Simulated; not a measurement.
# In3SbTe2: a closer look at a trial structure, part 3 of 3

Aim: for this structure of In3SbTe2, see whether it has a gap, which orbitals make up the states near it and how charge is shared, tighten the relaxation, compute its phonons and repeat the electronic structure at other levels of theory.

DFT PBE, scalar-relativistic, plane waves, PAW. The steps go on from the part before.

### Step 4. Zone-centre modes

Input file input.yaml:

```yaml
crystal:
  lattice:
    - [-2.2062618019, 3.1082593086, 6.6193009372]
    - [2.2062618019, -3.1082593086, 6.6193009372]
    - [2.2062618019, 3.1082593086, -6.6193009372]
  atoms:
    - { symbol: In, position: [0.0, 0.0, 0.0] }
    - { symbol: In, position: [0.6596474172, 0.6596474172, 0.0] }
    - { symbol: In, position: [0.3403525828, 0.3403525828, 0.0] }
    - { symbol: Sb, position: [0.5, 0.0, 0.5] }
    - { symbol: Te, position: [0.1721563707, 0.6721563707, 0.5] }
    - { symbol: Te, position: [0.8278436293, 0.3278436293, 0.5] }
basis:
  ecutwfc: 420
kpoints:
  mp_grid: { grid: [10, 10, 10] }
hamiltonian:
  xc: pbe
scf:
  occupations: { method: fermi_dirac, width: 0.15 }
output:
  eigenvalues: true
phonons:
  method: dfpt
  eigenvectors: true
```

On the command line:

```
> dft run input.yaml --threads 1 --pin off --max-ram 2560MiB --backend cpu --events-out ev --progress --plain --runs-dir out
```

The program printed:

```text
Warning: RAYON_NUM_THREADS=1 ignored (pool sized by the plan → 1); use --threads N
band count auto-derived: 53 (N_el = 86.0; filled up to band 43; 52 by the electrons, moments and atoms)
zone centre: on kpoints.mp_grid the ground state, and the responses unless they are solved on pairs of k-points, stand on 171 of the mesh's 1000 k-points, reduced under 4 symmetry operations, with k and −k counted as one. Each operation leaves every solved displacement unchanged or reverses it
Engine: dft, x86_64-unknown-linux-gnu
Pseudopotentials: kind: paw
Pseudopotential: In, paw, valence charge 13, recommended cutoff 420 eV (normal), In.paw
Pseudopotential: Sb, paw, valence charge 15, recommended cutoff 420 eV (normal), Sb.paw
Pseudopotential: Te, paw, valence charge 16, recommended cutoff 420 eV (normal), Te.paw
Functional definition: PBE
  parameter kappa = 0.804
  parameter beta = 0.06672455060314922
  exchange = pbe_x(kappa = kappa, mu = beta*pi^2/3)
  correlation = pbe_c(beta = beta)
Crystal: 6 atoms, lattice volume = 181.571 Å³
Basis set: ecut = 420 eV, 3599 PW (Γ), exchange–correlation on 108×108×108 points (8 copies of the dense FFT grid, shifted against one another)
Bands: 53, of which v1, the nominal top of the filled ones, is band 43 counted from 1 (42 counted from 0)
Symmetry: 8 space group operations
k-points: 171 of 1000 (irreducible under 4 space group operations, time reversal used)
Non-local potential: In, projectors of the file, l = 0: 2, l = 1: 2, l = 2: 2, l = 3: 2
Non-local potential: Sb, projectors of the file, l = 0: 2, l = 1: 2, l = 2: 2, l = 3: 2
Non-local potential: Te, projectors of the file, l = 0: 2, l = 1: 2, l = 2: 2, l = 3: 2
PAW form: soft (Blöchl's): semilocal exchange-correlation on the pseudo side does not see the compensation charge
PAW one-centre angular grid: In, 590 points (default); XC on 64 Gauss nodes
PAW one-centre angular grid: Sb, 590 points (default); XC on 64 Gauss nodes
PAW one-centre angular grid: Te, 590 points (default); XC on 64 Gauss nodes
Initial density: superposition of atomic densities (neutral atoms: chi_scale 0, normalization atom), corrected by the library's trained network
Initial wavefunctions: pseudopotential atomic-orbital guess
Functional: x = pbe(κ = 0.804, μ = 0.2195149727645171), c = pbe(β = 0.06672455060314922)
SCF iter   1: F=—  HF=-37239.306375 eV  |F-HF|=—  |Δ(HF+E_count)|=         —  Δρ=1.12e-3  dr2=5.07e-3  ethr=1.77e-3  ⟨swp⟩=7.9  Hψ=36215  notcnv=0  defer=47
preconditioner: auto → Kerker (q_TF=auto, 2.409 Å⁻¹)  [metal: Δε(μ)=0.016 eV  Ē_g=13.392 eV  σ=0.150 eV  W_gap=0.03  n_scr=38 (ndim 8)  ℏωp=20.6 eV  f_vac=0.008  D(μ)=2.02/eV (n_scr^D=6)]
SCF iter   2: F=—  HF=-37239.300671 eV  |F-HF|=—  |Δ(HF+E_count)|=   5.70e-3  Δρ=8.26e-4  dr2=2.35e-3  ethr=5.89e-6  ⟨swp⟩=2.0  Hψ=16188  notcnv=0  defer=20
SCF iter   3: F=—  HF=-37239.300493 eV  |F-HF|=—  |Δ(HF+E_count)|=   1.78e-4  Δρ=3.42e-4  dr2=3.43e-4  ethr=2.74e-6  ⟨swp⟩=2.0  Hψ=13811  notcnv=0  defer=20
SCF iter   4: F=—  HF=-37239.300509 eV  |F-HF|=—  |Δ(HF+E_count)|=   1.59e-5  Δρ=2.36e-4  dr2=7.00e-5  ethr=3.99e-7  ⟨swp⟩=2.0  Hψ=10951  notcnv=0  defer=20
SCF iter   5: F=—  HF=-37239.300499 eV  |F-HF|=—  |Δ(HF+E_count)|=   9.80e-6  Δρ=3.70e-5  dr2=4.62e-6  ethr=8.14e-8  ⟨swp⟩=2.0  Hψ=14567  notcnv=0  defer=20
SCF iter   6: F=—  HF=-37239.300430 eV  |F-HF|=—  |Δ(HF+E_count)|=   6.90e-5  Δρ=2.90e-5  dr2=1.18e-6  ethr=5.38e-9  ⟨swp⟩=2.0  Hψ=11293  notcnv=0  defer=20
SCF iter   7: F=—  HF=-37239.300430 eV  |F-HF|=—  |Δ(HF+E_count)|=   1.22e-7  Δρ=1.13e-5  dr2=1.97e-7  ethr=1.37e-9  ⟨swp⟩=2.0  Hψ=13567  notcnv=0  defer=20
SCF iter   8: F=—  HF=-37239.300430 eV  |F-HF|=—  |Δ(HF+E_count)|=   4.05e-8  Δρ=2.08e-6  dr2=1.16e-8  ethr=2.29e-10  ⟨swp⟩=2.0  Hψ=14716  notcnv=0  defer=20
SCF iter   9: F=—  HF=-37239.300430 eV  |F-HF|=—  |Δ(HF+E_count)|=  8.88e-10  Δρ=7.87e-7  dr2=1.34e-9  ethr=1.35e-11  ⟨swp⟩=3.0  Hψ=17423  notcnv=0  defer=20
SCF iter  10: F=—  HF=-37239.300430 eV  |F-HF|=—  |Δ(HF+E_count)|=  2.98e-10  Δρ=1.38e-7  dr2=1.01e-10  ethr=1.56e-12  ⟨swp⟩=2.0  Hψ=13837  notcnv=0  defer=20
SCF iter  11: F=—  HF=-37239.300430 eV  |F-HF|=—  |Δ(HF+E_count)|=  3.64e-11  Δρ=5.32e-8  dr2=1.33e-11  ethr=1.00e-12  ⟨swp⟩=1.0  Hψ=9019  notcnv=0  defer=20
SCF iter  12: F=-37239.300430 eV  HF=-37239.300430 eV  |F-HF|=7.28e-12  |Δ(HF+E_count)|=  7.28e-12  Δρ=2.02e-8  dr2=1.25e-12  ethr=1.00e-12  ⟨swp⟩=7.9  Hψ=40561  notcnv=0
SCF 1 converged in 12 iterations: F = -37239.300430 eV  dr2 = 1.25e-12
DFPT response loops at Γ: preconditioner auto → Kerker (q_TF=auto, 2.409 Å⁻¹) (partly filled bands, converged f_vac=0.006); β = 1.00, the filter's whole step (`scf.mixing.beta` (0.50) is not read by the response loops under this deck's `scf.mixing.preconditioner`; to damp them name `kerker` or `kerker_dos`, under which they read `scf.mixing.beta`, and type it under 1.00, their step now; both keys bind the ground state too); Broyden in place of MSR1
the run's response loops start from zero, take more passes and end by a threshold: the memory limit or budget leaves too little room for the subspace of the ground state's own states beside the solves, or none could be made (phonons.method)
```

Wall time 32 min (1 thread of Intel Xeon Platinum 8488C (Sapphire Rapids), shared host).

Time ran out before the run ended; nothing from it is used below.

### Step 5. The same geometry with r2SCAN

Input file input.yaml:

```yaml
crystal:
  lattice:
    - [-2.2089006949, 3.1024155624, 6.6092717383]
    - [2.2089006949, -3.1024155624, 6.6092717383]
    - [2.2089006949, 3.1024155624, -6.6092717383]
  atoms:
    - { symbol: In, position: [0.0, 0.0, 0.0] }
    - { symbol: In, position: [0.659280219, 0.659280219, 0.0] }
    - { symbol: In, position: [0.340719781, 0.340719781, 0.0] }
    - { symbol: Sb, position: [0.5, 0.0, 0.5] }
    - { symbol: Te, position: [0.1721787482, 0.6721787482, 0.5] }
    - { symbol: Te, position: [0.8278212518, 0.3278212518, 0.5] }
basis:
  ecutwfc: 500
kpoints:
  mp_grid: { grid: [10, 10, 10] }
  band_path:
    path:
      - [[0.0, 0.0, 0.0], [0.5, 0.5, -0.5], [0.27792449, 0.72207551, -0.27792449]]
      - [[-0.27792449, 0.27792449, 0.27792449], [0.0, 0.0, 0.0], [0.30508492, -0.30508492, 0.30508492]]
      - [[0.69491508, 0.30508492, -0.30508492], [0.5, 0.5, -0.5]]
      - [[0.0, 0.0, 0.0], [0.0, 0.5, 0.0], [0.25, 0.25, 0.25], [0.5, 0.0, 0.0], [0.0, 0.0, 0.0], [0.0, 0.0, 0.5], [0.25, 0.25, 0.25]]
    npoints: 14
hamiltonian:
  xc: r2scan
scf:
  occupations: { method: gaussian, width: 0.1 }
  n_extra_bands: 15
output:
  forces: true
  stress: true
  eigenvalues: true
  populations: true
  dos: { projected: true, de: 0.02, nscf_kmesh: { grid: [12, 12, 12] } }
  bader: true
  write_density: true
  write_potential: true
  elf: true
  volumetric_format: npy
```

On the command line:

```
> dft run input.yaml --threads 1 --pin off --max-ram 2560MiB --backend cpu --events-out ev --progress --plain --runs-dir out
```

The program printed:

```text
Warning: RAYON_NUM_THREADS=1 ignored (pool sized by the plan → 1); use --threads N
scf.n_extra_bands = 15 over 43 filled bands (N_el = 86.0): the run solves 58 bands
Engine: dft, x86_64-unknown-linux-gnu
Pseudopotentials: kind: paw
Pseudopotential: In, paw, valence charge 13, recommended cutoff 500 eV (meta_gga), In.paw
Pseudopotential: Sb, paw, valence charge 15, recommended cutoff 500 eV (meta_gga), Sb.paw
Pseudopotential: Te, paw, valence charge 16, recommended cutoff 500 eV (meta_gga), Te.paw
Functional definition: r2SCAN
  parameter k0 = 0.174
  parameter k1 = 0.065
  parameter a1 = 4.9479
  exchange = r2scan_x(k0 = k0, k1 = k1, a1 = a1)
  correlation = r2scan_c
Crystal: 6 atoms, lattice volume = 181.171 Å³
Basis set: ecut = 500 eV, 4535 PW (Γ), exchange–correlation on 240×240×240 points (64 copies of the dense FFT grid, shifted against one another)
Bands: 58, of which v1, the nominal top of the filled ones, is band 43 counted from 1 (42 counted from 0)
Symmetry: 8 space group operations
Space group: Immm (ITA 71), of the structure as read, at distance tolerance 5.7e-5 Å
k-points: 171 of 1000
Non-local potential: In, projectors of the file, l = 0: 2, l = 1: 2, l = 2: 2, l = 3: 2
Non-local potential: Sb, projectors of the file, l = 0: 2, l = 1: 2, l = 2: 2, l = 3: 2
Non-local potential: Te, projectors of the file, l = 0: 2, l = 1: 2, l = 2: 2, l = 3: 2
PAW form: soft (Blöchl's): semilocal exchange-correlation on the pseudo side does not see the compensation charge
PAW frozen core: In, regenerated for the run's functional (the file was generated under x = pbe(κ = 0.804, μ = 0.2195149727645171), c = pbe(β = 0.06672455060314922))
PAW frozen core: Sb, regenerated for the run's functional (the file was generated under x = pbe(κ = 0.804, μ = 0.2195149727645171), c = pbe(β = 0.06672455060314922))
PAW frozen core: Te, regenerated for the run's functional (the file was generated under x = pbe(κ = 0.804, μ = 0.2195149727645171), c = pbe(β = 0.06672455060314922))
PAW one-centre angular grid: In, 590 points (default); XC on 289 of its mesh's 2783 points in the sphere
PAW one-centre angular grid: Sb, 590 points (default); XC on 160 Gauss nodes
PAW one-centre angular grid: Te, 590 points (default); XC on 160 Gauss nodes
Initial density: superposition of atomic densities (neutral atoms: chi_scale 0, normalization atom), corrected by the library's trained network
Initial wavefunctions: pseudopotential atomic-orbital guess
Functional: x = r2scan, c = r2scan; τ floored in thin density (d = 2e-4 eV/Å³)
SCF iter   1: F=—  HF=-37326.063723 eV  |F-HF|=—  |Δ(HF+E_count)|=         —  Δρ=5.95e-3  dr2=4.28e-2  dr2_τ=5.49e-3  ethr=1.77e-3  ⟨swp⟩=7.2  Hψ=44049  notcnv=0  defer=632
preconditioner: auto → Kerker (q_TF=auto, 2.410 Å⁻¹)  [metal: Δε(μ)=0.040 eV  Ē_g=15.400 eV  σ=0.100 eV  W_gap=0.22  n_scr=38 (ndim 8)  ℏωp=20.6 eV  f_vac=0.008  D(μ)=1.69/eV (n_scr^D=6)]
SCF iter   2: F=—  HF=-37326.092670 eV  |F-HF|=—  |Δ(HF+E_count)|=   2.89e-2  Δρ=2.80e-3  dr2=1.19e-2  dr2_τ=2.79e-4  ethr=4.98e-5  ⟨swp⟩=2.0  Hψ=17441  notcnv=0  defer=1312
SCF iter   3: F=—  HF=-37326.092830 eV  |F-HF|=—  |Δ(HF+E_count)|=   1.60e-4  Δρ=7.80e-4  dr2=1.71e-3  dr2_τ=2.02e-5  ethr=1.38e-5  ⟨swp⟩=2.6  Hψ=13391  notcnv=0  defer=1312
SCF iter   4: F=—  HF=-37326.092986 eV  |F-HF|=—  |Δ(HF+E_count)|=   1.56e-4  Δρ=2.12e-4  dr2=9.33e-5  dr2_τ=1.97e-6  ethr=1.99e-6  ⟨swp⟩=2.0  Hψ=10801  notcnv=0  defer=1312
SCF iter   5: F=—  HF=-37326.092962 eV  |F-HF|=—  |Δ(HF+E_count)|=   2.36e-5  Δρ=6.89e-5  dr2=1.59e-5  dr2_τ=1.08e-7  ethr=1.08e-7  ⟨swp⟩=2.8  Hψ=16010  notcnv=0  defer=1312
SCF iter   6: F=—  HF=-37326.092965 eV  |F-HF|=—  |Δ(HF+E_count)|=   3.05e-6  Δρ=2.38e-5  dr2=1.77e-6  dr2_τ=1.36e-8  ethr=1.85e-8  ⟨swp⟩=2.0  Hψ=13195  notcnv=0  defer=1312
SCF iter   7: F=—  HF=-37326.092965 eV  |F-HF|=—  |Δ(HF+E_count)|=   3.45e-7  Δρ=6.66e-6  dr2=1.92e-7  dr2_τ=1.42e-9  ethr=2.06e-9  ⟨swp⟩=2.0  Hψ=10461  notcnv=0  defer=1312
SCF iter   8: F=-37326.092966 eV  HF=-37326.092966 eV  |F-HF|=1.49e-8  |Δ(HF+E_count)|=   4.28e-8  Δρ=2.37e-6  dr2=2.46e-8  dr2_τ=4.29e-10  ethr=1.16e-10  ⟨swp⟩=18.7  Hψ=85204  notcnv=0
SCF 1 converged in 8 iterations: F = -37326.092966 eV  dr2 = 2.46e-8
NSCF: frozen V_eff on 158 k-points
NSCF: frozen V_eff on 280 k-points
SCF converged after 8 iterations
Free energy (F): -37326.092966 eV
Harris-Foulkes:  -37326.092966 eV  (|F-HF|=1.49e-8)
Internal energy: -37326.084545 eV  (E = F + TS)
E sigma→0 (E₀):  -37326.088755 eV
Entropy (-TS):   -0.008420 eV (-1.403 meV/atom)
Fermi energy:    9.049029 eV
--- Per-component energies (eV) ---
  E_band       = -855.179514
  E_kinetic    = 1289.687636
  E_local      = -7532.680803  (includes V_loc(G=0)·N_el)
  E_nonlocal   = 845.310654
  E_hartree    = 3683.888894
  E_xc         = -959.639178
  E_vxc        = -644.198996  (∫ρ·V_xc dr)
  E_paw        = -26525.180345  (= ΣΔE_a)
  E_vpaw       = -2223.433542  (= ΣTr[D̂ρ^β])
  E_aug_tail   = -0.000059  (compensation charges beyond the density's cutoff)
  E_vtau       = 42.355533  (kinetic-family band-sum trace: ∫τ·v_τ [+ j·A + Jᵃ·Aᵃ] dr)
  E_ewald      = -8131.443730
  E_core_change = 3.972385  (= ΣΔE_core)
  E_smearing   = -0.008420  (= −TS)
  E_closure    = 0.000000  (closes the sum)
  Σ components = -37326.092966   (vs F -37326.092966, Δ=0.00e0)
--- Forces (eV/Å), atoms counted from 1 ---
  atom   1  In     0.00000000    -0.00000000     0.00000000
  atom   2  In     0.00000000    -0.00000000    -0.03775990
  atom   3  In    -0.00000000     0.00000000     0.03775990
  atom   4  Sb     0.00000000     0.00000000     0.00000000
  atom   5  Te    -0.00000000     0.00000000     0.00106375
  atom   6  Te     0.00000000    -0.00000000    -0.00106375
  max |Σ_I F_I| component: 1.18e-28 eV/Å
--- Stress (GPa, compression-positive) ---
       -1.322078      -0.000000       0.000000
       -0.000000      -1.319180       0.000000
        0.000000       0.000000      -1.235930
  P = ⅓ Tr σ = -1.2924 GPa (-12.924 kbar)
--- Band table (eV; the first three rows and the last of 171) ---
  k-point 0: bands = ["-28.6246", "-28.6244", "-28.6191", "-28.6187", "-28.6176", "-28.6164", "-28.6162", "-28.6153", "-28.6139", "-28.6138", "-20.3532", "-20.3490", "-20.3390", "-20.3354", "-20.3345", "-6.3156", "-6.2709", "-6.2173", "-6.2005", "-6.1874", "-6.1798", "-6.1787", "-6.1766", "-6.1695", "-6.1652", "-6.1631", "-6.1546", "-6.1425", "-6.1008", "-6.0934", "-3.4302", "-2.0730", "-0.5333", "3.1279", "3.2565", "4.6589", "5.1017", "6.7354", "7.2156", "7.5822", "7.8086", "7.9033", "8.0765", "8.4811", "8.9597", "13.3161", "13.4296", "13.5592", "14.0055", "14.8242", "14.9286", "14.9525", "15.1374", "15.1984", "15.2510", "15.7566", "16.0395", "16.3315"]
  k-point 1: bands = ["-28.6245", "-28.6243", "-28.6192", "-28.6188", "-28.6175", "-28.6166", "-28.6161", "-28.6153", "-28.6138", "-28.6137", "-20.3530", "-20.3491", "-20.3390", "-20.3355", "-20.3342", "-6.3119", "-6.2727", "-6.2202", "-6.2038", "-6.1869", "-6.1816", "-6.1773", "-6.1764", "-6.1705", "-6.1669", "-6.1618", "-6.1521", "-6.1406", "-6.1002", "-6.0941", "-3.3509", "-2.0801", "-0.5148", "3.0731", "3.1987", "4.9685", "5.4164", "6.2029", "6.2369", "6.6602", "7.8815", "7.8930", "8.8965", "9.5202", "9.5515", "12.2641", "12.3218", "14.0212", "14.0912", "14.1759", "14.6470", "14.9359", "15.2839", "15.3511", "15.4895", "15.7585", "15.8682", "16.1607"]
  k-point 2: bands = ["-28.6244", "-28.6242", "-28.6192", "-28.6190", "-28.6175", "-28.6168", "-28.6159", "-28.6154", "-28.6137", "-28.6135", "-20.3526", "-20.3494", "-20.3390", "-20.3357", "-20.3334", "-6.3018", "-6.2775", "-6.2272", "-6.2122", "-6.1878", "-6.1847", "-6.1764", "-6.1741", "-6.1729", "-6.1664", "-6.1599", "-6.1470", "-6.1357", "-6.0993", "-6.0967", "-3.1277", "-2.0992", "-0.4594", "3.0429", "3.1709", "4.8855", "5.2556", "5.4993", "5.9247", "6.3743", "7.9361", "7.9410", "9.5732", "9.8400", "10.1292", "11.8365", "12.0530", "13.1226", "13.1445", "13.2344", "14.7990", "15.0243", "15.3468", "15.4881", "15.7480", "16.0153", "16.1261", "16.6663"]
  k-point 170: bands = ["-28.6247", "-28.6243", "-28.6192", "-28.6187", "-28.6176", "-28.6164", "-28.6163", "-28.6153", "-28.6142", "-28.6136", "-20.3532", "-20.3490", "-20.3390", "-20.3354", "-20.3345", "-6.3526", "-6.2381", "-6.2248", "-6.1989", "-6.1945", "-6.1872", "-6.1766", "-6.1716", "-6.1667", "-6.1612", "-6.1587", "-6.1542", "-6.1364", "-6.0981", "-6.0930", "-3.1276", "-2.4883", "-0.7981", "4.0874", "4.2460", "4.3783", "5.3140", "6.0677", "6.1357", "6.4759", "7.0806", "7.9360", "8.8353", "10.6067", "11.1275", "11.8281", "11.8350", "11.9665", "12.1485", "12.4572", "13.8406", "14.5990", "15.8215", "16.0647", "16.0941", "16.4528", "16.7086", "16.7502"]
--- Löwdin populations: 6 sites ---
  site symbol       q [e]
     0     In     12.9837
     1     In     12.9817
     2     In     12.9817
     3     Sb     14.9815
     4     Te     15.9713
     5     Te     15.9713
  spilling = 0.001497 (of n_electrons = 86.000000)
--- Bader charges: 6 sites ---
  site symbol  charge [e]  shift [e]
     0     In      0.6086     0.0000
     1     In      0.6537     0.0000
     2     In      0.6537     0.0000
     3     Sb     -0.5194     0.0000
     4     Te     -0.6983     0.0000
     5     Te     -0.6983     0.0000
  estimated error of the sums over rays = 3.9e-4 e
```

Wall time 6.8 min (1 thread of Intel Xeon Platinum 8488C (Sapphire Rapids), shared host); peak memory 2.3 GiB.

Per atom:

```tsv
atom	Löwdin electrons	Bader charge (e)	Bader volume (Å³)
In1	12.98	+0.61	24.4
In2	12.98	+0.65	23.3
In3	12.98	+0.65	23.3
Sb4	14.98	-0.52	35.0
Te5	15.97	-0.70	37.6
Te6	15.97	-0.70	37.6
```

From bands.tsv, the levels nearest the Fermi level at the path's corners, in eV from the Fermi level:

| point | band 40 | band 41 | band 42 | band 43 | band 44 | band 45 | band 46 | band 47 |
| --- | --- | --- | --- | --- | --- | --- | --- | --- |
| Γ | -1.47 | -1.24 | -1.15 | -0.97 | -0.57 | -0.09 | 4.27 | 4.38 |
| X | -2.57 | -1.97 | -1.11 | -0.21 | 1.56 | 2.08 | 2.78 | 2.79 |
| F2 | -3.13 | -2.40 | -2.10 | -2.00 | -1.24 | 0.49 | 3.40 | 3.62 |
| Σ0 | -3.13 | -2.40 | -2.10 | -2.00 | -1.24 | 0.49 | 3.40 | 3.62 |
| Γ | -1.47 | -1.24 | -1.15 | -0.97 | -0.57 | -0.09 | 4.27 | 4.38 |
| Y0 | -1.50 | -1.04 | -0.69 | -0.62 | 1.61 | 1.80 | 2.50 | 2.65 |
| U0 | -1.50 | -1.04 | -0.69 | -0.62 | 1.61 | 1.80 | 2.50 | 2.65 |
| X | -2.57 | -1.97 | -1.11 | -0.21 | 1.56 | 2.08 | 2.78 | 2.79 |
| Γ | -1.47 | -1.24 | -1.15 | -0.97 | -0.57 | -0.09 | 4.27 | 4.38 |
| R | -2.90 | -2.66 | -2.51 | -2.01 | -0.09 | 0.48 | 3.33 | 3.44 |
| W | -1.75 | -1.57 | -1.56 | 0.50 | 0.97 | 1.66 | 2.23 | 2.46 |
| S | -1.49 | -0.98 | -0.66 | 0.12 | 0.50 | 1.87 | 2.33 | 2.37 |
| Γ | -1.47 | -1.24 | -1.15 | -0.97 | -0.57 | -0.09 | 4.27 | 4.38 |
| T | -2.96 | -0.98 | -0.81 | 0.40 | 1.39 | 1.82 | 2.37 | 2.38 |
| W | -1.75 | -1.57 | -1.56 | 0.50 | 0.97 | 1.66 | 2.23 | 2.46 |

States per cell in windows of 1 eV, from dos.tsv and pdos.tsv (zero at the Fermi level):

```
from  to  total  In 5s  In 5p  Sb 5p  Te 5p
  -8  -7   0.00   0.00   0.00   0.00   0.00
  -7  -6   1.59   0.74   0.06   0.23   0.52
  -6  -5   3.17   1.42   0.21   0.40   0.94
  -5  -4   1.83   0.42   0.37   0.19   0.69
  -4  -3   3.00   0.26   0.85   0.33   1.47
  -3  -2   4.17   0.22   0.99   0.66   2.18
  -2  -1   4.23   0.29   0.72   1.03   2.07
  -1   0   1.99   0.40   0.39   0.54   0.59
   0   1   2.45   0.78   0.58   0.40   0.57
   1   2   1.56   0.46   0.42   0.27   0.27
   2   3   2.53   0.05   1.88   0.06   0.11
   3   4   4.07   0.14   2.43   0.17   0.38
   4   5   4.62   0.15   2.08   0.24   0.57
   5   6   4.10   0.09   1.73   0.34   0.49
```

A further 66 or so states lie below the table's range.

The maps below are laid out on this run's own conventional cell (a, b, c = 4.418, 6.205, 13.219 Å).

Density in a lattice plane of the grid's cell (edges 4.42 and 13.22 Å, at 0.000 of the third edge), which holds In and Sb and Te.

Ten even steps from '0' (0.05 e/Å³) to '9' (22.33 e/Å³):
```
10000000
00000000
00015100
00014100
00000000
10000000
51000001
00000000
00001000
00029200
00001000
00000000
51000001
10000000
00000000
00014100
00015100
00000000
10000000
51000001
```
Columns run along the first of these edges and rows up along the second, over one cell in 8 and 20 even steps from the bottom left corner. Atoms in the plane (fractional): In at (0.00, 0.00), In at (0.00, 0.66), In at (0.00, 0.34), Sb at (0.50, 0.50), Te at (0.50, 0.17), Te at (0.50, 0.83).

ELF in the same plane.

Ten even steps from ' ' (0.00) to '@' (0.64):
```
::==--**##**--==
----@@@@%%@@@@--
..++@@==  ==@@++
..**@@==  ==@@**
----%%@@%%@@%%--
..----==++==----
  ..----..----..
----**%%%%%%**--
--++%%++::++%%++
..++**..  ..**++
--++%%++::++%%++
----**%%%%%%**--
  ..----..----..
..----==++==----
----%%@@%%@@%%--
..**@@==  ==@@**
..++@@==  ==@@++
----@@@@%%@@@@--
::==--**##**--==
  ..--::  ::--..
```
Columns run along the first of these edges and rows up along the second, over one cell in 8 and 20 even steps from the bottom left corner. Atoms in the plane (fractional): In at (0.00, 0.00), In at (0.00, 0.66), In at (0.00, 0.34), Sb at (0.50, 0.50), Te at (0.50, 0.17), Te at (0.50, 0.83).

Both are smooth fields of the valence electrons: close to the nuclei they are not physical.

Outside the cores ELF peaks at 0.70 on the Te–In line, 1.3 Å from Te; 0.67 beside Te, off the lines to its neighbours, 1.3 Å from Te; 0.63 on the Sb–In line, 1.4 Å from Sb.

### Step 6. Comparison of the levels of theory

```tsv
level	gap (eV)	pressure (GPa)	CPU time	against the first
PBE	0.00	0.0	3.9 min	× 1
r2SCAN	0.00	-1.3	6.8 min	× 1.7
```

All at the geometry relaxed with the first.

### Step 7. Summary of results

The summary covers parts 1 to 3.

| quantity | value |
| --- | --- |
| gap | none (metal) |
| states at the Fermi level | 1.94 per eV per cell |
| Bader charges | In +0.53 to +0.57, Sb -0.44, Te -0.61 e |
| gap (r2SCAN) | none (metal) |
| states at the Fermi level (r2SCAN) | 1.80 per eV per cell |
| Bader charges (r2SCAN) | In +0.61 to +0.65, Sb -0.52, Te -0.70 e |

Bands cross the Fermi level: a metal at this level of theory. Of the projected weight within 0.25 eV of the Fermi level, the largest part is In 5s (29 %) and Te 5p (25 %). Bader charges reach 0.6 e, so charge transfer in this metal is moderate. All levels find a metal. At this fixed cell r2SCAN gives -1.3 GPa, so it would relax to a smaller volume. Spin-orbit coupling is left out, which matters for the bands of Sb, Te.
